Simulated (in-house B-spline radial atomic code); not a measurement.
# Cf¹³⁺: excited configurations

Aim: the energies of several excited configurations of Cf¹³⁺ above a reference configuration, each from its own self-consistent run.

Program: in-house B-spline radial atomic code version 1. Level of theory: Dirac-Hartree-Fock, average of configuration, Fermi nucleus, basis-set limit. These are calculated values, not measurements, unless marked.

## (1) The atom as given

| Quantity | Value |
| --- | --- |
| element | californium (Z = 98) |
| charge | +13 |
| electrons | 85 |
| configuration | [Xe] 4f14 5d10 5f3 6s2 6p2 |
| Hamiltonian | Dirac-Coulomb |
| nucleus | Fermi, rms radius 5.843 fm |

The outer shells:

[Xe] 4f14 5d10 5f3 6s2 6p2
```
[Xe] core
4f [↑↓][↑↓][↑↓][↑↓][↑↓][↑↓][↑↓]
5d [↑↓][↑↓][↑↓][↑↓][↑↓]
5f [↑ ][↑ ][↑ ][  ][  ][  ][  ]
6s [↑↓]
6p [↑ ][↑ ][  ]
```

The boxes draw the filling by Hund's rule, which heavy ions in jj coupling don't follow; these runs average over all states of the configuration.

Settings of the run:

```ini
Z = 98
electrons = 85.0
configuration = [Xe] 4f14 5d10 5f3 6s2 6p2
hamiltonian = dirac
method = hf
spin_polarised = False
nucleus = fermi
rms_radius = 5.843482606682491
mass_number = 251
atomic_mass = 251.079587171
speed_of_light = 137.035999084
```

From the earlier run of the reference: total energy -33013.124085 hartree. Levels, eight at most:

| orbital | occupation | energy (eV) | <r> (bohr) |
| --- | --- | --- | --- |
| 5p3/2 | 4 | -505.24 | 0.6784 |
| 5d3/2 | 4 | -381.21 | 0.7313 |
| 5d5/2 | 6 | -367.32 | 0.7545 |
| 6s1/2 | 2 | -267.07 | 1.150 |
| 6p1/2 | 0.666667 | -238.99 | 1.214 |
| 5f5/2 | 1.28571 | -232.55 | 0.8943 |
| 5f7/2 | 1.71429 | -230.23 | 0.9063 |
| 6p3/2 | 1.33333 | -215.20 | 1.338 |

## (2) Configuration [Xe] 4f14 5d10 5f3 6s2 6p1 10g1

Changes to the settings of step 1:

```diff
@@ -2,3 +2,3 @@
 electrons = 85.0
-configuration = [Xe] 4f14 5d10 5f3 6s2 6p2
+configuration = [Xe] 4f14 5d10 5f3 6s2 6p1 10g1
 hamiltonian = dirac
```

Main fields of the result record, rounded:

```text
{
  "status": "converged",
  "scf [iteration, energy, orbital gradient]": [
    [1, -32969.297237, 2.25],
    [2, -33001.2279342, 0.656],
    [3, -33005.5939931, 0.196],
    [4, -33005.958771, 0.0693],
    [5, -33005.9994054, 0.0204],
    [6, -33006.0038016, 0.00619],
    [7, -33006.0041195, 0.000278],
    [8, -33006.0041197, 2.13e-05],
    [9, -33006.0041197, 6.05e-07]
  ],
  "energy [hartree]": {"total": -33006.0041197, "kinetic": 41879.4110528, "nuclear": -85759.9330709, "coulomb": 11386.5601717, "exact_exchange": -512.042273275},
  "breit [hartree]": {"gaunt": 53.04372, "retardation": -5.547879, "frequency_dependence": -1.367068},
  "qed [hartree]": {"self_energy": 44.87204, "uehling": -12.39177, "wichmann_kroll": 0.7058367},
  "recoil [hartree]": 0.03967605,
  "total_with_corrections [hartree]": -32926.6495606,
  "orbitals [hartree, bohr; first row names the columns]": [
    ["name", "occ", "eps", "<r>"],
    ["1s1/2", 2.0, -5006.5913, 0.0124],
    ["2s1/2", 2.0, -973.40471, 0.051147],
    ["2p1/2", 2.0, -940.16448, 0.041066],
    ["2p3/2", 4.0, -746.4582, 0.052112],
    ["3s1/2", 2.0, -261.11944, 0.13348],
    ["3p1/2", 2.0, -245.93805, 0.12502],
    ["3p3/2", 4.0, -200.14627, 0.14471],
    ["3d3/2", 4.0, -176.62332, 0.12449],
    ["3d5/2", 6.0, -167.75574, 0.1302],
    ["4s1/2", 2.0, -77.687625, 0.2883],
    ["4p1/2", 2.0, -70.65434, 0.28576],
    ["4p3/2", 4.0, -58.171199, 0.32243],
    ["4d3/2", 4.0, -47.087092, 0.31679],
    ["4d5/2", 6.0, -44.83234, 0.32757],
    ["5s1/2", 2.0, -25.400412, 0.58837],
    ["5p1/2", 2.0, -22.409527, 0.60685],
    ["5p3/2", 4.0, -19.167712, 0.67763],
    ["4f5/2", 6.0, -30.2086, 0.3118],
    ["4f7/2", 8.0, -29.598609, 0.31695],
    ["5d3/2", 4.0, -14.607072, 0.72918],
    ["5d5/2", 6.0, -14.095205, 0.7522],
    ["5f5/2", 1.2857, -9.1235983, 0.88642],
    ["5f7/2", 1.7143, -9.0378687, 0.89809],
    ["6s1/2", 2.0, -10.289594, 1.1403],
    ["6p1/2", 0.33333, -9.2885843, 1.2026],
    ["6p3/2", 0.66667, -8.3944692, 1.322],
    ["10g7/2", 0.44444, -1.0676255, 9.0708],
    ["10g9/2", 0.55556, -1.0672495, 9.0752]
  ],
  "sum_r [bohr^k]": {"-1": 875.348, "1": 40.71573, "2": 114.5482},
  "energy_minus_base [hartree]": 7.11996514,
  "energy_minus_base_with_corrections [hartree]": 7.10988021
}
```

Wall time 2.9 s (1 thread, shared host).

energy_minus_base is the energy less that of the reference run.

Radial density 4πr²n(r) and radial functions P(r) = rR(r):

| r (bohr) | 4πr²n | 5f7/2 | 6p3/2 | 10g9/2 |
| --- | --- | --- | --- | --- |
| 0.00201 | 71.35 | 0.0000 | 0.0074 | 0.0000 |
| 0.00335 | 112.4 | 0.0000 | 0.0180 | 0.0000 |
| 0.00557 | 149.2 | 0.0000 | 0.0415 | 0.0000 |
| 0.00927 | 155.6 | 0.0002 | 0.0885 | 0.0000 |
| 0.0154 | 137.5 | 0.0010 | 0.1638 | 0.0000 |
| 0.0256 | 163.0 | 0.0061 | 0.2316 | 0.0000 |
| 0.0426 | 190.2 | 0.0311 | 0.1629 | 0.0001 |
| 0.0709 | 157.5 | 0.1284 | -0.1492 | 0.0008 |
| 0.118 | 186.1 | 0.3774 | -0.2929 | 0.0053 |
| 0.196 | 121.3 | 0.6431 | 0.2726 | 0.0248 |
| 0.326 | 117.8 | 0.3038 | 0.2060 | 0.0824 |
| 0.542 | 47.77 | -0.7610 | -0.6515 | 0.1805 |
| 0.902 | 24.18 | -1.1530 | 0.4477 | 0.1895 |
| 1.50 | 3.235 | -0.4599 | 0.9848 | -0.1361 |
| 2.50 | 0.03029 | -0.0339 | 0.1519 | 0.0329 |
| 4.15 | 0.01788 | -0.0002 | 0.0013 | -0.1332 |
| 6.90 | 0.1154 | 0.0000 | 0.0000 | 0.3396 |
| 11.5 | 0.1756 | 0.0000 | 0.0000 | -0.4192 |
| 19.1 | 1.037e-05 | 0.0000 | 0.0000 | -0.0032 |
| 31.8 | 1.431e-09 | 0.0000 | 0.0000 | 0.0000 |

On the record's full grid the radial density has clear maxima near r = 0.0072, 0.043, 0.12, 0.25, 3.2, 6.9, 12 bohr.

X-ray form factor of the spherical density:

| sinθ/λ (1/Å) | f (electrons) |
| --- | --- |
| 0 | 85.000 |
| 0.1 | 82.551 |
| 0.2 | 78.283 |
| 0.3 | 72.356 |
| 0.4 | 65.833 |
| 0.6 | 53.922 |
| 0.8 | 44.926 |
| 1 | 38.316 |
| 1.4 | 28.929 |
| 1.8 | 22.193 |
| 2.5 | 15.455 |
| 4 | 9.920 |
| 6 | 5.673 |

## (3) [Xe] 4f14 5d10 5f2 6s2 6p2 8d1

Changes to the settings of step 2:

```diff
@@ -2,3 +2,3 @@
 electrons = 85.0
-configuration = [Xe] 4f14 5d10 5f3 6s2 6p1 10g1
+configuration = [Xe] 4f14 5d10 5f2 6s2 6p2 8d1
 hamiltonian = dirac
```

Results of the run:

```text
{
  "status": "converged",
  "scf [iteration, energy, orbital gradient]": [
    [1, -32971.9243517, 2.25],
    [2, -33002.9412434, 0.635],
    [3, -33006.9799289, 0.192],
    [4, -33007.3243497, 0.0653],
    [5, -33007.3632467, 0.0197],
    [6, -33007.3673581, 0.00594],
    [7, -33007.3676501, 0.000254],
    [8, -33007.3676503, 1.84e-05],
    [9, -33007.3676503, 5.42e-07]
  ],
  "energy [hartree]": {"total": -33007.3676503, "kinetic": 41882.722766, "nuclear": -85759.7905191, "coulomb": 11381.4817031, "exact_exchange": -511.781600312},
  "breit [hartree]": {"gaunt": 53.06085, "retardation": -5.550346, "frequency_dependence": -1.367885},
  "qed [hartree]": {"self_energy": 44.87531, "uehling": -12.39222, "wichmann_kroll": 0.7058669},
  "recoil [hartree]": 0.03968308,
  "total_with_corrections [hartree]": -32927.9963959,
  "orbitals [hartree, bohr; first row names the columns]": [
    ["name", "occ", "eps", "<r>"],
    ["1s1/2", 2.0, -5006.6059, 0.0124],
    ["2s1/2", 2.0, -973.45932, 0.051148],
    ["2p1/2", 2.0, -940.21163, 0.041067],
    ["2p3/2", 4.0, -746.51479, 0.052113],
    ["3s1/2", 2.0, -261.21016, 0.13349],
    ["3p1/2", 2.0, -246.02716, 0.12502],
    ["3p3/2", 4.0, -200.23724, 0.14471],
    ["3d3/2", 4.0, -176.70872, 0.1245],
    ["3d5/2", 6.0, -167.8425, 0.1302],
    ["4s1/2", 2.0, -77.773743, 0.28827],
    ["4p1/2", 2.0, -70.740955, 0.28572],
    ["4p3/2", 4.0, -58.254591, 0.32238],
    ["4d3/2", 4.0, -47.167698, 0.31674],
    ["4d5/2", 6.0, -44.912304, 0.3275],
    ["5s1/2", 2.0, -25.462095, 0.58739],
    ["5p1/2", 2.0, -22.464399, 0.60559],
    ["5p3/2", 4.0, -19.20573, 0.67591],
    ["4f5/2", 6.0, -30.286212, 0.31172],
    ["4f7/2", 8.0, -29.675848, 0.31687],
    ["5d3/2", 4.0, -14.61721, 0.72679],
    ["5d5/2", 6.0, -14.099812, 0.7494],
    ["5f5/2", 0.85714, -9.1238295, 0.87905],
    ["5f7/2", 1.1429, -9.0349603, 0.89042],
    ["6s1/2", 2.0, -10.292552, 1.1355],
    ["6p1/2", 0.66667, -9.237905, 1.1956],
    ["6p3/2", 1.3333, -8.3235492, 1.3137],
    ["8d3/2", 0.4, -2.7138034, 3.714],
    ["8d5/2", 0.6, -2.6795471, 3.7633]
  ],
  "sum_r [bohr^k]": {"-1": 875.3465, "1": 35.69494, "2": 37.70631},
  "energy_minus_base [hartree]": 5.75643455,
  "energy_minus_base_with_corrections [hartree]": 5.76304488
}
```

Run time: 1.3 s. Hardware: 1 thread, shared host.

## (4) [Xe] 4f13 5d10 5f3 6s2 6p2 9g1

Changes to the settings of step 3:

```diff
@@ -2,3 +2,3 @@
 electrons = 85.0
-configuration = [Xe] 4f14 5d10 5f2 6s2 6p2 8d1
+configuration = [Xe] 4f13 5d10 5f3 6s2 6p2 9g1
 hamiltonian = dirac
```

Results of the run:

```text
{
  "status": "converged",
  "scf [iteration, energy, orbital gradient]": [
    [1, -32942.8605848, 2.27],
    [2, -32979.6000851, 0.736],
    [3, -32985.1555071, 0.221],
    [4, -32985.6226147, 0.0734],
    [5, -32985.6709756, 0.0235],
    [6, -32985.677137, 0.00584],
    [7, -32985.6774168, 0.000312],
    [8, -32985.6774171, 2.21e-05],
    [9, -32985.6774171, 6.49e-07]
  ],
  "energy [hartree]": {"total": -32985.6774171, "kinetic": 41864.3126789, "nuclear": -85642.151703, "coulomb": 11300.1882592, "exact_exchange": -508.026652268},
  "breit [hartree]": {"gaunt": 53.06065, "retardation": -5.5518, "frequency_dependence": -1.368825},
  "qed [hartree]": {"self_energy": 44.88332, "uehling": -12.39382, "wichmann_kroll": 0.7059576},
  "recoil [hartree]": 0.03969391,
  "total_with_corrections [hartree]": -32906.3022396,
  "orbitals [hartree, bohr; first row names the columns]": [
    ["name", "occ", "eps", "<r>"],
    ["1s1/2", 2.0, -5007.834, 0.0124],
    ["2s1/2", 2.0, -974.7552, 0.05115],
    ["2p1/2", 2.0, -941.49146, 0.041068],
    ["2p3/2", 4.0, -747.81313, 0.052116],
    ["3s1/2", 2.0, -262.56231, 0.13347],
    ["3p1/2", 2.0, -247.37502, 0.125],
    ["3p3/2", 4.0, -201.57559, 0.14467],
    ["3d3/2", 4.0, -178.04503, 0.12446],
    ["3d5/2", 6.0, -169.17912, 0.13016],
    ["4s1/2", 2.0, -78.854173, 0.28759],
    ["4p1/2", 2.0, -71.816221, 0.28494],
    ["4p3/2", 4.0, -59.240328, 0.32126],
    ["4d3/2", 4.0, -48.143225, 0.31529],
    ["4d5/2", 6.0, -45.864559, 0.3259],
    ["5s1/2", 2.0, -25.986674, 0.5831],
    ["5p1/2", 2.0, -22.97176, 0.60057],
    ["5p3/2", 4.0, -19.639709, 0.66994],
    ["4f5/2", 5.5714, -31.354194, 0.30898],
    ["4f7/2", 7.4286, -30.734598, 0.31399],
    ["5d3/2", 4.0, -15.021916, 0.71844],
    ["5d5/2", 6.0, -14.488293, 0.74072],
    ["5f5/2", 1.2857, -9.4249362, 0.86269],
    ["5f7/2", 1.7143, -9.330489, 0.87401],
    ["6s1/2", 2.0, -10.506312, 1.1267],
    ["6p1/2", 0.66667, -9.4426458, 1.1857],
    ["6p3/2", 1.3333, -8.5119022, 1.3035],
    ["9g7/2", 0.44444, -1.3432929, 7.0497],
    ["9g9/2", 0.55556, -1.3426969, 7.0541]
  ],
  "sum_r [bohr^k]": {"-1": 874.1462, "1": 39.29948, "2": 78.96599},
  "energy_minus_base [hartree]": 27.4466677,
  "energy_minus_base_with_corrections [hartree]": 27.4572012
}
```

Run time: 1.6 s. Hardware: 1 thread, shared host.

## (5) Run with [Xe] 4f13 5d10 5f3 6s2 6p2 7g1

Changes to the settings of step 4:

```diff
@@ -2,3 +2,3 @@
 electrons = 85.0
-configuration = [Xe] 4f13 5d10 5f3 6s2 6p2 9g1
+configuration = [Xe] 4f13 5d10 5f3 6s2 6p2 7g1
 hamiltonian = dirac
```

Results of the run:

```text
{
  "status": "converged",
  "scf [iteration, energy, orbital gradient]": [
    [1, -32943.7814939, 2.27],
    [2, -32980.4939866, 0.739],
    [3, -32986.0819373, 0.221],
    [4, -32986.5518365, 0.0738],
    [5, -32986.6006089, 0.0238],
    [6, -32986.6068966, 0.00588],
    [7, -32986.6071825, 0.000319],
    [8, -32986.6071828, 2.29e-05],
    [9, -32986.6071828, 6.91e-07]
  ],
  "energy [hartree]": {"total": -32986.6071828, "kinetic": 41865.1906072, "nuclear": -85656.1181466, "coulomb": 11312.370211, "exact_exchange": -508.049854365},
  "breit [hartree]": {"gaunt": 53.0601, "retardation": -5.551724, "frequency_dependence": -1.368814},
  "qed [hartree]": {"self_energy": 44.88319, "uehling": -12.39379, "wichmann_kroll": 0.705956},
  "recoil [hartree]": 0.03969563,
  "total_with_corrections [hartree]": -32907.232569,
  "orbitals [hartree, bohr; first row names the columns]": [
    ["name", "occ", "eps", "<r>"],
    ["1s1/2", 2.0, -5007.6911, 0.0124],
    ["2s1/2", 2.0, -974.61139, 0.05115],
    ["2p1/2", 2.0, -941.34787, 0.041068],
    ["2p3/2", 4.0, -747.66929, 0.052116],
    ["3s1/2", 2.0, -262.41685, 0.13347],
    ["3p1/2", 2.0, -247.22974, 0.125],
    ["3p3/2", 4.0, -201.42993, 0.14467],
    ["3d3/2", 4.0, -177.89976, 0.12446],
    ["3d5/2", 6.0, -169.03373, 0.13016],
    ["4s1/2", 2.0, -78.706413, 0.28759],
    ["4p1/2", 2.0, -71.668566, 0.28494],
    ["4p3/2", 4.0, -59.092443, 0.32126],
    ["4d3/2", 4.0, -47.995533, 0.31529],
    ["4d5/2", 6.0, -45.716807, 0.3259],
    ["5s1/2", 2.0, -25.840087, 0.58318],
    ["5p1/2", 2.0, -22.825693, 0.60066],
    ["5p3/2", 4.0, -19.495103, 0.6701],
    ["4f5/2", 5.5714, -31.206841, 0.30898],
    ["4f7/2", 7.4286, -30.587211, 0.314],
    ["5d3/2", 4.0, -14.878898, 0.71872],
    ["5d5/2", 6.0, -14.34578, 0.74104],
    ["5f5/2", 1.2857, -9.2859228, 0.8636],
    ["5f7/2", 1.7143, -9.1917484, 0.87496],
    ["6s1/2", 2.0, -10.37379, 1.1278],
    ["6p1/2", 0.66667, -9.311724, 1.1871],
    ["6p3/2", 1.3333, -8.3841106, 1.3052],
    ["7g7/2", 0.44444, -2.273788, 3.8234],
    ["7g9/2", 0.55556, -2.2727937, 3.8267]
  ],
  "sum_r [bohr^k]": {"-1": 874.2887, "1": 36.08476, "2": 39.33001},
  "energy_minus_base [hartree]": 26.516902,
  "energy_minus_base_with_corrections [hartree]": 26.5268718
}
```

Run time: 1.5 s. Hardware: 1 thread, shared host.

## (6) Run with [Xe] 4f14 5d10 5f2 6s2 6p2 6f1

Changes to the settings of step 5:

```diff
@@ -2,3 +2,3 @@
 electrons = 85.0
-configuration = [Xe] 4f13 5d10 5f3 6s2 6p2 7g1
+configuration = [Xe] 4f14 5d10 5f2 6s2 6p2 6f1
 hamiltonian = dirac
```

Results of the run:

```text
{
  "status": "converged",
  "scf [iteration, energy, orbital gradient]": [
    [1, -32973.9074604, 2.25],
    [2, -33004.9572534, 0.632],
    [3, -33008.8986255, 0.195],
    [4, -33009.2355162, 0.0668],
    [5, -33009.2761657, 0.0189],
    [6, -33009.2798236, 0.00558],
    [7, -33009.2800637, 0.0002],
    [8, -33009.2800639, 1.71e-05],
    [9, -33009.2800639, 7.09e-07]
  ],
  "energy [hartree]": {"total": -33009.2800639, "kinetic": 41884.4162675, "nuclear": -85785.3426716, "coulomb": 11403.5099798, "exact_exchange": -511.863639605},
  "breit [hartree]": {"gaunt": 53.05914, "retardation": -5.550114, "frequency_dependence": -1.367828},
  "qed [hartree]": {"self_energy": 44.87479, "uehling": -12.39212, "wichmann_kroll": 0.7058613},
  "recoil [hartree]": 0.03968567,
  "total_with_corrections [hartree]": -32929.9106499,
  "orbitals [hartree, bohr; first row names the columns]": [
    ["name", "occ", "eps", "<r>"],
    ["1s1/2", 2.0, -5006.3435, 0.0124],
    ["2s1/2", 2.0, -973.19191, 0.051148],
    ["2p1/2", 2.0, -939.94552, 0.041067],
    ["2p3/2", 4.0, -746.24716, 0.052113],
    ["3s1/2", 2.0, -260.93682, 0.13349],
    ["3p1/2", 2.0, -245.7543, 0.12502],
    ["3p3/2", 4.0, -199.96433, 0.14471],
    ["3d3/2", 4.0, -176.43631, 0.1245],
    ["3d5/2", 6.0, -167.56991, 0.1302],
    ["4s1/2", 2.0, -77.505284, 0.28829],
    ["4p1/2", 2.0, -70.472549, 0.28573],
    ["4p3/2", 4.0, -57.987765, 0.3224],
    ["4d3/2", 4.0, -46.900651, 0.31677],
    ["4d5/2", 6.0, -44.645636, 0.32754],
    ["5s1/2", 2.0, -25.206224, 0.58761],
    ["5p1/2", 2.0, -22.21007, 0.60585],
    ["5p3/2", 4.0, -18.955296, 0.67627],
    ["4f5/2", 6.0, -30.019688, 0.31176],
    ["4f7/2", 8.0, -29.409525, 0.31691],
    ["5d3/2", 4.0, -14.370388, 0.72736],
    ["5d5/2", 6.0, -13.854015, 0.75004],
    ["5f5/2", 0.85714, -8.8885134, 0.87188],
    ["5f7/2", 1.1429, -8.8001368, 0.88304],
    ["6s1/2", 2.0, -10.065645, 1.1386],
    ["6p1/2", 0.66667, -9.0156052, 1.2],
    ["6p3/2", 1.3333, -8.1112698, 1.3201],
    ["6f5/2", 0.42857, -4.6243453, 1.9175],
    ["6f7/2", 0.57143, -4.5979924, 1.9319]
  ],
  "sum_r [bohr^k]": {"-1": 875.6073, "1": 33.88977, "2": 26.24669},
  "energy_minus_base [hartree]": 3.84402092,
  "energy_minus_base_with_corrections [hartree]": 3.84879088
}
```

It took 1.3 s on 1 thread, shared host.

## (7) All configurations in order

| net move | configuration | energy above the reference (eV) | with Breit, QED, recoil (eV) | largest <r> (bohr) |
| --- | --- | --- | --- | --- |
| 5f → 6f | [Xe] 4f14 5d10 5f2 6s2 6p2 6f1 | 104.60 | 104.73 | 1.93 |
| 5f → 8d | [Xe] 4f14 5d10 5f2 6s2 6p2 8d1 | 156.64 | 156.82 | 3.76 |
| 6p → 10g | [Xe] 4f14 5d10 5f3 6s2 6p1 10g1 | 193.74 | 193.47 | 9.08 |
| 4f → 7g | [Xe] 4f13 5d10 5f3 6s2 6p2 7g1 | 721.56 | 721.83 | 3.83 |
| 4f → 9g | [Xe] 4f13 5d10 5f3 6s2 6p2 9g1 | 746.86 | 747.15 | 7.05 |

Quantum defects of the promoted electron, δ = n − ζ/√(−2ε) with ζ = 14 and ε its orbital energy in hartree:

| promotion | δ |
| --- | --- |
| 5f → 8d | 1.968 |
| 6p → 10g | 0.418 |
| 4f → 7g | 0.434 |
| 4f → 9g | 0.458 |

What this shows: At the bottom stands 5f → 6f (104.60 eV), at the top 4f → 9g (746.86 eV). Koopmans' estimate of the ionisation threshold is 215.20 eV; 2 configurations exceed it by over 2 % and could autoionise. Two partly filled shells share a symmetry and can mix in the average, which may lower the energy, for: 5f → 6f; 4f → 7g; 4f → 9g. These are averages over configurations, without correlation, not spectroscopic levels.
